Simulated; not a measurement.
# La2ZrO3: from a guess to a relaxed structure

Aim: relax a trial structure of La2ZrO3 and see where it ends.

Computed with an electronic-structure code (DFT PBE, scalar-relativistic, plane waves, PAW, unless a step's input says otherwise).

## 1. The starting structure

The structure is tetragonal, space group P-4m2 (No. 115). The conventional cell has a = 3.562 Å, b = 3.562 Å, c = 7.773 Å, α = 90.00°, β = 90.00°, γ = 90.00°. Around La (site symmetry 2mm) lie 7 O at 2.69 to 2.77 Å and 2 Zr at 2.70 Å. Zr (site symmetry -4m2) has 4 O at 2.52 Å and 4 La at 2.70 Å as nearest neighbours. O (site symmetry 2mm) has 5 La at 2.69 to 2.77 Å as nearest neighbours. O (site symmetry -4m2) is surrounded by 4 Zr at 2.52 Å and 4 La at 2.70 Å.

Coordinates:

```
CELL_PARAMETERS angstrom
3.56165 0.00000 0.00000
0.00000 3.56165 0.00000
0.00000 0.00000 7.77297
ATOMIC_POSITIONS crystal
La 0.50000 0.00000 0.73918
La 0.00000 0.50000 0.26082
Zr 0.50000 0.50000 0.00000
O 0.50000 0.00000 0.38228
O 0.00000 0.50000 0.61772
O 0.00000 0.00000 0.00000
```

The cell is invented: species swapped into a database cell of Hf2Sb3Pd (P-4m2, No. 115), with La on the Hf sites, O on the Sb sites and Zr on the Pd sites. The dimensions are guesses.

## 2. The guess as it stands, on a coarse mesh

input.yaml reads:

```yaml
crystal:
  lattice:
    - [3.56165075, 0.0, 0.0]
    - [0.0, 3.56165075, 0.0]
    - [0.0, 0.0, 7.77297189]
  atoms:
    - { symbol: La, position: [0.5, 0.0, 0.73918003] }
    - { symbol: La, position: [0.0, 0.5, 0.26081997] }
    - { symbol: Zr, position: [0.5, 0.5, 0.0] }
    - { symbol: O, position: [0.5, 0.0, 0.38228101] }
    - { symbol: O, position: [0.0, 0.5, 0.61771899] }
    - { symbol: O, position: [0.0, 0.0, 0.0] }
basis:
  ecutwfc: 420
kpoints:
  mp_grid: { grid: [6, 6, 2] }
hamiltonian:
  xc: pbe
scf:
  occupations: { method: gaussian, width: 0.1 }
  lower_state_search: "off"
output:
  forces: true
  stress: true
  eigenvalues: true
```

The run is started by

```sh
$ dft run input.yaml --threads 1 --pin off --max-ram 2560MiB --backend cpu --events-out ev --progress --plain --runs-dir out
```

Log (excerpt; [...] marks lines left out):

```text
[...]
SCF converged after 9 iterations
Free energy (F): -18387.942004 eV
[...]
E sigma→0 (E₀):  -18387.921355 eV
Entropy (-TS):   -0.041298 eV (-6.883 meV/atom)
Fermi energy:    13.129079 eV
[...]
--- Forces (eV/Å), atoms counted from 1 ---
  atom   1  La     0.00000000     0.00000000    -6.94112513
  atom   2  La     0.00000000     0.00000000     6.94112513
  atom   3  Zr    -0.00000000     0.00000000     0.00000000
  atom   4  O     -0.00000000     0.00000000    -1.33945449
  atom   5  O      0.00000000     0.00000000     1.33945449
  atom   6  O     -0.00000000     0.00000000     0.00000000
[...]
--- Stress (GPa, compression-positive) ---
       -7.392135       0.000000       0.000000
        0.000000      -7.392135       0.000000
        0.000000       0.000000      12.017993
  P = ⅓ Tr σ = -0.9221 GPa (-9.221 kbar)
--- Band table (eV; the first three rows and the last of 20) ---
[...]
```

Run time: 7.3 s. Hardware: 1 thread of Arm Neoverse V1, shared host; peak memory 0.34 GiB.

From the probe: pressure -0.9 GPa, largest force 6.94 eV/Å, gap on this mesh none (metal). A guess like this is first relaxed loosely on the coarse mesh.

(Part 1 of 3 ends here.)
